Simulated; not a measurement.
# Rh (Rhodium) (111): surface energy and levels, part 2 of 2

The task, for Rh (Rhodium): cut the (111) surface, relax it and get its surface energy and levels.

DFT r2SCAN, scalar-relativistic, plane waves, PAW.

## Step 5: Relaxing the (111) slab

The COD entry's cell or inner coordinates are ideal or old and differ from later refinements, so a difference from it is no clean test against experiment.

Input file input.yaml:

```yaml
crystal:
  lattice:
    - [2.6869385152, 0.0, 0.0]
    - [-1.3434692576, 2.3269570125, 0.0]
    - [0.0, 0.0, 25.9693805539]
  atoms:
    - { symbol: Rh, position: [0.6666666667, 0.3333333333, 0.2888016518] }
    - { symbol: Rh, position: [0.3333333333, 0.6666666667, 0.3732809911] }
    - { symbol: Rh, position: [0.0, 0.0, 0.4577603304] }
    - { symbol: Rh, position: [0.6666666667, 0.3333333333, 0.5422396696] }
    - { symbol: Rh, position: [0.3333333333, 0.6666666667, 0.6267190089] }
    - { symbol: Rh, position: [0.0, 0.0, 0.7111983482] }
basis:
  ecutwfc: 500
kpoints:
  mp_grid: { grid: [15, 15, 1] }
hamiltonian:
  xc: r2scan
scf:
  occupations: { method: gaussian, width: 0.1 }
output:
  forces: true
  eigenvalues: true
  write_density: true
  write_potential: true
  elf: true
  volumetric_format: npy
relax:
  adjacent_minimum: "off"
  f_tol: 0.02
  max_steps: 60
efield:
  axis: 3
  dipole_correction: true
```

Launch:

```sh
$ dft run input.yaml --threads 2 --pin off --max-ram 5120MiB --backend cpu --events-out ev --progress --plain --runs-dir out
```

Output:

```text
Warning: RAYON_NUM_THREADS=2 ignored (pool sized by the plan → 2); use --threads N
Engine: dft, aarch64-unknown-linux-gnu
Pseudopotentials: kind: paw
Pseudopotential: Rh, paw, valence charge 17, recommended cutoff 500 eV (meta_gga), Rh.paw
Functional definition: r2SCAN
  parameter k0 = 0.174
  parameter k1 = 0.065
  parameter a1 = 4.9479
  exchange = r2scan_x(k0 = k0, k1 = k1, a1 = a1)
  correlation = r2scan_c
Crystal: 6 atoms, lattice volume = 162.371 Å³
Basis set: ecut = 500 eV, 4079 PW (Γ), exchange–correlation on 80×80×768 points (64 copies of the dense FFT grid, shifted against one another)
Bands: 62, of which v1, the nominal top of the filled ones, is band 51 counted from 1 (50 counted from 0)
Symmetry: 6 space group operations
k-points: 27 of 225 (time reversal used)
Non-local potential: Rh, projectors of the file, l = 0: 3, l = 1: 2, l = 2: 2, l = 3: 1
PAW form: soft (Blöchl's): semilocal exchange-correlation on the pseudo side does not see the compensation charge
PAW frozen core: Rh, regenerated for the run's functional (the file was generated under x = pbe(κ = 0.804, μ = 0.2195149727645171), c = pbe(β = 0.06672455060314922))
PAW one-centre angular grid: Rh, 590 points (default); XC on 160 Gauss nodes
Initial density: superposition of atomic densities (neutral atoms: chi_scale 0, normalization atom), corrected by the library's trained network
Initial wavefunctions: pseudopotential atomic-orbital guess
Functional: x = r2scan, c = r2scan; τ floored in thin density (d = 2e-4 eV/Å³)
SCF iter   1: F=—  HF=-38489.816643 eV  |F-HF|=—  |Δ(HF+E_count)|=         —  Δρ=9.59e-3  dr2=1.73e-1  dr2_τ=5.81e-2  ethr=1.77e-3  p=0.000 e·Å  D=2.75e-13 V/Å  ΔV_dip=-0.00 eV  dr2_dipole=2.71e-6  V_vac-E_F(+/−)=5.21/5.21 eV  ⟨swp⟩=7.8  Hψ=7569  notcnv=0  defer=14
efield: sawtooth ramp at fractional position 0.9500 (placed from the atoms, in the widest stretch of the axis that holds none; the zero of the levels goes with the place), width 0.1000; the density the first Hamiltonian is built on has a dipole p = 0.000 e·Å; the dipole correction subtracts the counter field D = 2.75e-13 V/Å, which shifts the + side's vacuum level by -0.00 eV against the − side's; the planar-averaged density in the ramp window peaks in size at 2.2e-4 e/Å³
preconditioner: auto → LDOS  [metal: Δε(μ)=0.016 eV  Ē_g=6.336 eV  σ=0.100 eV  W_gap=0.09  n_scr=20 (ndim 8)  ℏωp=21.4 eV  f_vac=0.451  D(μ)=7.92/eV (n_scr^D=90)  β→1.0]
SCF iter   2: F=—  HF=-38489.875591 eV  |F-HF|=—  |Δ(HF+E_count)|=   5.89e-2  Δρ=2.31e-3  dr2=1.80e-2  dr2_τ=1.77e-3  ethr=1.70e-4  p=0.000 e·Å  D=9.30e-5 V/Å  ΔV_dip=-0.00 eV  dr2_dipole=2.66e-7  V_vac-E_F(+/−)=5.18/5.19 eV  ⟨swp⟩=2.1  Hψ=2962  notcnv=0  defer=58
SCF iter   3: F=—  HF=-38489.878361 eV  |F-HF|=—  |Δ(HF+E_count)|=   2.77e-3  Δρ=1.44e-3  dr2=4.74e-3  dr2_τ=1.39e-4  ethr=1.77e-5  p=-0.000 e·Å  D=-1.13e-4 V/Å  ΔV_dip=0.00 eV  dr2_dipole=4.59e-6  V_vac-E_F(+/−)=5.21/5.20 eV  ⟨swp⟩=2.0  Hψ=2480  notcnv=0  defer=58
SCF iter   4: F=—  HF=-38489.878012 eV  |F-HF|=—  |Δ(HF+E_count)|=   3.49e-4  Δρ=4.24e-4  dr2=5.97e-4  dr2_τ=4.43e-5  ethr=4.64e-6  p=0.000 e·Å  D=2.68e-5 V/Å  ΔV_dip=-0.00 eV  dr2_dipole=3.88e-7  V_vac-E_F(+/−)=5.16/5.16 eV  ⟨swp⟩=2.7  Hψ=2829  notcnv=0  defer=58
SCF iter   5: F=—  HF=-38489.878004 eV  |F-HF|=—  |Δ(HF+E_count)|=   7.81e-6  Δρ=1.67e-4  dr2=3.45e-5  dr2_τ=3.54e-6  ethr=5.85e-7  p=-0.000 e·Å  D=-4.84e-6 V/Å  ΔV_dip=0.00 eV  dr2_dipole=6.64e-8  V_vac-E_F(+/−)=5.16/5.16 eV  ⟨swp⟩=2.5  Hψ=2534  notcnv=0  defer=58
SCF iter   6: F=-38489.878010 eV  HF=-38489.878013 eV  |F-HF|=3.29e-6  |Δ(HF+E_count)|=   9.12e-6  Δρ=5.55e-5  dr2=8.28e-6  dr2_τ=5.81e-7  ethr=9.80e-9  p=-0.000 e·Å  D=-1.20e-6 V/Å  ΔV_dip=0.00 eV  dr2_dipole=3.94e-8  V_vac-E_F(+/−)=5.15/5.15 eV  ⟨swp⟩=22.4  Hψ=19133  notcnv=0
SCF 1 converged in 6 iterations: F = -38489.878010 eV  dr2 = 8.28e-6
relax step   1: F+E_penalty+E_count = -38489.87801002 eV  Δ(F+E_penalty+E_count) = +0.000e0 eV  max|allowed force component| = 3.380e-1 eV/Å  Δτ_max = 0.0000 Å  (6 SCF iters, dr2 threshold 1.00e-5 eV, accepted)
[... 14 lines left out ...]
relax step   2: F+E_penalty+E_count = -38489.89072938 eV  Δ(F+E_penalty+E_count) = -1.272e-2 eV  max|allowed force component| = 2.175e-1 eV/Å  Δτ_max = 0.0816 Å  (8 SCF iters, dr2 threshold 7.14e-6 eV, accepted)
[... 11 lines left out ...]
relax step   3: F+E_penalty+E_count = -38489.89685797 eV  Δ(F+E_penalty+E_count) = -6.129e-3 eV  max|allowed force component| = 1.454e-2 eV/Å  Δτ_max = 0.0319 Å  (7 SCF iters, dr2 threshold 2.96e-6 eV, accepted)
[... 8 lines left out ...]
relax step   4: F+E_penalty+E_count = -38489.89685830 eV  Δ(F+E_penalty+E_count) = -3.291e-7 eV  max|allowed force component| = 1.437e-2 eV/Å  Δτ_max = 0.0000 Å  (4 SCF iters, accepted)
iter 1 solved again at ethr=8.49e-12 eV; its pass at ethr=3.10e-3 eV (dr2=8.66e-9 eV) is discarded
SCF iter   1: F=—  HF=-38489.896858 eV  |F-HF|=—  |Δ(HF+E_count)|=         —  Δρ=2.05e-6  dr2=8.51e-9  dr2_τ=9.63e-10  ethr=8.49e-12  p=-0.000 e·Å  D=-6.35e-7 V/Å  ΔV_dip=0.00 eV  dr2_dipole=2.07e-10  V_vac-E_F(+/−)=5.13/5.13 eV  ⟨swp⟩=1.0  Hψ=4737  notcnv=0
efield: sawtooth ramp at fractional position 0.9500 (kept from the solve that this one continues, or follows in the run), width 0.1000; the density the first Hamiltonian is built on has a dipole p = -0.000 e·Å; the dipole correction subtracts the counter field D = -6.35e-7 V/Å, which shifts the + side's vacuum level by +0.00 eV against the − side's; the planar-averaged density in the ramp window peaks in size at 4.6e-5 e/Å³
preconditioner: auto → LDOS  [metal: Δε(μ)=0.022 eV  Ē_g=6.365 eV  σ=0.100 eV  W_gap=0.13  n_scr=20 (ndim 8)  ℏωp=21.4 eV  f_vac=0.457  D(μ)=7.83/eV (n_scr^D=78)  β→1.0]
SCF iter   2: F=-38489.896858 eV  HF=-38489.896858 eV  |F-HF|=6.03e-9  |Δ(HF+E_count)|=   8.48e-9  Δρ=1.80e-6  dr2=8.70e-9  dr2_τ=3.27e-10  ethr=8.34e-12  p=-0.000 e·Å  D=-8.21e-8 V/Å  ΔV_dip=0.00 eV  dr2_dipole=1.09e-11  V_vac-E_F(+/−)=5.13/5.13 eV  ⟨swp⟩=12.1  Hψ=12738  notcnv=0
SCF 5 converged in 2 iterations: F = -38489.896858 eV  dr2 = 8.70e-9
WARN: The output density's exchange-correlation potential varies sharply where the density is thin. Do not read a vacuum level from v_tot or v_xc, or from such a field of the output density. On a cell that repeats whose density bears no net charge and no dipole along the vacuum's axis use v_es (v_loc + v_h of the components); under efield.dipole_correction with no amplitude use v_es + v_field, which holds any external_charges[].barrier, or the levels of the report's work_function block, which leave it out; under a non-zero efield.amplitude the vacuum is tilted and has no level; on a cell that repeats and bears such a dipole with no correction it is tilted too, and efield.dipole_correction with no amplitude gives each side of its ramp a level where efield: is served; in a cell that repeats whose density bears a net charge (total_charge, or a fill off its count) it is curved and has none; of a slab under crystal.periodic whose density bears no net charge use v_es, which has a level on each side, short of where the two are joined; of another it falls or rises all the way out and has none; of a slab beside external_charges read slab_vacuum_level instead, which it has where they leave it neutral. The grid or the basis barely resolves most such structure, and the values can differ between equally converged runs; as a rule a tighter scf.convergence.dr2_threshold does not remove it. Where the density itself ripples (under the LDA too) a higher basis.ecutwfc lessens it. The files hold the spikes' plane waves up to the density's cutoff. Files: v_tot_of_output_density and the like, and their columns of v_z.tsv (output.write_potential); v_xc_of_output_density and the like, and their columns of v_comp_z.tsv (output.write_potential_components). Measured: with its Gaussian average of σ = 0.25 Å subtracted twice, the exchange-correlation potential is over 0.1 eV at 816 of the grid points where the equally averaged density (valence and model cores) is under 1e-3 e/Å³, and 0.558 eV at the most among them, at an averaged density of 1.3e-8 e/Å³. The input density's (outcome.potential() and, of a run that writes arrays, v_tot and v_xc) is over 0.1 eV, so measured, at 78 points of its own thin density, 0.306 eV at the most. See output.write_potential in the manual, Limitations
SCF converged after 2 iterations
Free energy (F): -38489.896858 eV
Harris-Foulkes:  -38489.896858 eV  (|F-HF|=6.03e-9)
Internal energy: -38489.857696 eV  (E = F + TS)
E sigma→0 (E₀):  -38489.877277 eV
Entropy (-TS):   -0.039162 eV (-6.527 meV/atom)
Fermi energy:    8.779196 eV
Dipole field:    D = -0.000005 V/Å  (p = -0.000004 e·Å, saw-weighted, corrected)
Work function:   Φ+ = 5.1254 eV   Φ− = 5.1252 eV
Levels:          The Fermi level and band energies are counted from a zero that moves with the ramp; work functions are not
--- Per-component energies (eV) ---
  E_band       = -1971.192027
  E_kinetic    = 3436.572149
  E_local      = -173103.380875  (includes V_loc(G=0)·N_el)
  E_nonlocal   = 2135.328965
  E_hartree    = 84481.997870
  E_xc         = -1298.082922
  E_vxc        = -1880.989633  (∫ρ·V_xc dr)
  E_paw        = -21626.462263  (= ΣΔE_a)
  E_vpaw       = -1650.257054  (= ΣTr[D̂ρ^β])
  E_aug_tail   = 0.003980  (compensation charges beyond the density's cutoff)
  E_vtau       = 127.544963  (kinetic-family band-sum trace: ∫τ·v_τ [+ j·A + Jᵃ·Aᵃ] dr)
  E_efield     = 0.000000  (sawtooth field / dipole correction)
  E_vefield    = 0.000000  (∫n·V_field dr)
  E_ewald      = 67486.385155
  E_core_change = -2.219757  (= ΣΔE_core)
  E_smearing   = -0.039162  (= −TS)
  E_closure    = 0.000000  (closes the sum)
  Σ components = -38489.896858   (vs F -38489.896858, Δ=0.00e0)
--- Forces (eV/Å), atoms counted from 1 ---
  atom   1  Rh     0.00000000    -0.00000000    -0.00912080
  atom   2  Rh     0.00000000     0.00000000     0.01423624
  atom   3  Rh     0.00000000    -0.00000000     0.00222152
  atom   4  Rh     0.00000000     0.00000000    -0.00223531
  atom   5  Rh     0.00000000    -0.00000000    -0.01431377
  atom   6  Rh    -0.00000000     0.00000000     0.00920659
  max |Σ_I F_I| component: 5.54e-6 eV/Å
--- Band table (eV; the first three rows and the last of 27) ---
  k-point 0: bands = ["-72.4210", "-72.4165", "-72.3191", "-72.2668", "-71.8902", "-71.8902", "-39.7759", "-39.6634", "-39.3912", "-39.1635", "-39.1635", "-39.1605", "-39.1605", "-39.1425", "-39.0650", "-39.0650", "-39.0190", "-39.0190", "-38.8089", "-38.8030", "-38.6965", "-38.6965", "-38.6965", "-38.6965", "0.8457", "1.5128", "2.3368", "2.4794", "2.7910", "2.8972", "5.4183", "5.4857", "5.5127", "5.5127", "5.6092", "5.6092", "5.7306", "5.7306", "5.7539", "5.8284", "5.8284", "6.1746", "6.1746", "6.2367", "6.2367", "6.4256", "7.6599", "7.6599", "7.6614", "7.6614", "7.8012", "7.9376", "7.9376", "8.4543", "8.4543", "9.0263", "9.0263", "9.3076", "9.3076", "9.4022", "9.9344", "13.8545"]
[... 3 lines left out ...]
--- Relaxed structure (4 steps of the walk, 4 accepted, 0 SCFs on fresh bases) ---
  F+E_penalty+E_count = -38489.89685830 eV   max|allowed force component| = 1.437e-2 eV/Å
  atoms:
    - { symbol: Rh, position: [0.6666666666666666, 0.3333333333333333, 0.2907126919336204] }
    - { symbol: Rh, position: [0.3333333333333333, 0.6666666666666666, 0.37349909079335036] }
    - { symbol: Rh, position: [-6.382273580352402e-19, 2.896811057979903e-34, 0.4573142402967898] }
    - { symbol: Rh, position: [0.6666666666666666, 0.3333333333333333, 0.5426858962492953] }
    - { symbol: Rh, position: [0.3333333333333333, 0.6666666666666666, 0.6265010395062192] }
    - { symbol: Rh, position: [-2.7345336625907123e-18, -9.656036859933012e-35, 0.709287041220725] }
```

It took 2.2 min on 2 threads of Arm Neoverse V2, shared host; peak memory 0.88 GiB.

The steps of the relaxation:

| step | energy from step 1 (eV/cell) | largest force component (eV/Å) |
| --- | --- | --- |
| 1 | 0.0000 | 0.3380 |
| 2 | -0.0127 | 0.2175 |
| 3 | -0.0188 | 0.0145 |
| 4 | -0.0188 | 0.0144 |

Step 1 is the start.

From the log: work function 5.13 eV.

Plane-averaged electrostatic potential energy of an electron across the slab, counted from the Fermi level:

(z (Å), V (eV)): (1.62, 5.13), (2.16, 5.13), (2.43, 5.13), (2.98, 5.12), (3.52, 5.12), (4.06, 5.12), (4.33, 5.11), (4.87, 5.08), (5.41, 4.92), (5.68, 4.70), (6.22, 3.32), (6.76, -3.76), (7.30, -22.74), (7.57, -25.92), (8.12, -11.87), (8.66, -0.96), (8.93, -5.08), (9.47, -23.50), (10.01, -21.43), (10.55, -3.14), (10.82, -0.89), (11.36, -14.14), (11.90, -26.13), (12.17, -21.67), (12.71, -3.24), (13.26, -3.24), (13.80, -21.67), (14.07, -26.13), (14.61, -14.14), (15.15, -0.89), (15.42, -3.14), (15.96, -21.43), (16.50, -23.50), (17.04, -5.08), (17.31, -0.96), (17.85, -11.87), (18.39, -25.92), (18.67, -22.74), (19.21, -3.76), (19.75, 3.32), (20.29, 4.70), (20.56, 4.92), (21.10, 5.08), (21.64, 5.11), (21.91, 5.12), (22.45, 5.12), (22.99, 5.12), (23.53, 5.13), (23.81, 5.13), (24.35, 5.13)

Density in a lattice plane of the grid's cell (edges 2.69 and 25.97 Å, at 0.000 of the third edge), which holds Rh.

Ten even steps from ' ' (0.00 e/Å³) to '@' (13.12 e/Å³):
```
            
            
            
            
            
@@++      ++
            
            
      ..    
            
@@++      ++
            
            
      ..    
            
            
            
            
            
            
```
Columns run along the first of these edges and rows up along the second, over one cell in 6 and 20 even steps from the bottom left corner. Atoms in the plane (fractional): Rh at (1.00, 0.46), Rh at (1.00, 0.71).

ELF in the same plane.

Ten even steps from '0' (0.00) to '9' (0.77):
```
000000
000000
000000
000000
222322
994349
332323
222222
324542
223232
994349
332323
222322
324542
332223
000000
000000
000000
000000
000000
```
Columns run along the first of these edges and rows up along the second, over one cell in 6 and 20 even steps from the bottom left corner. Atoms in the plane (fractional): Rh at (1.00, 0.46), Rh at (1.00, 0.71).

Both are smooth fields of the valence electrons: close to the nuclei they are not physical.

## Step 6: Surface energy and levels of (111)

The surface energy is (E_slab − N·E_bulk) / 2A, with N = 6 atoms and A = 6.25 Å².

|  | as cut | relaxed |
| --- | --- | --- |
| surface energy, mean of both faces | 2.28 J/m² | 2.25 J/m² |
| work function | 5.15 eV | 5.13 eV |
| dipole along +c (e·Å/cell) | 0.000 | 0.000 |

How the layers moved (bottom to top):

```
plane  atoms  spacing to the next, as cut (Å)  relaxed (Å)  change (%)  rumpling (Å)
    1     Rh                            2.194        2.150        -2.0         0.000
    2     Rh                            2.194        2.177        -0.8         0.000
    3     Rh                            2.194        2.217        +1.1         0.000
    4     Rh                            2.194        2.177        -0.8         0.000
    5     Rh                            2.194        2.150        -2.0         0.000
    6     Rh                                                                   0.000
```

## Step 7: What came out

The summary covers parts 1 to 2.

| quantity | value |
| --- | --- |
| surface energy, (111), cut with Rh on top | 2.25 J/m² |
| work function, (111), cut with Rh on top | 5.13 eV |

**Reading.** On (111) the top spacing contracts by 2.0 %, and relaxation gains 0.025 J/m² a face.
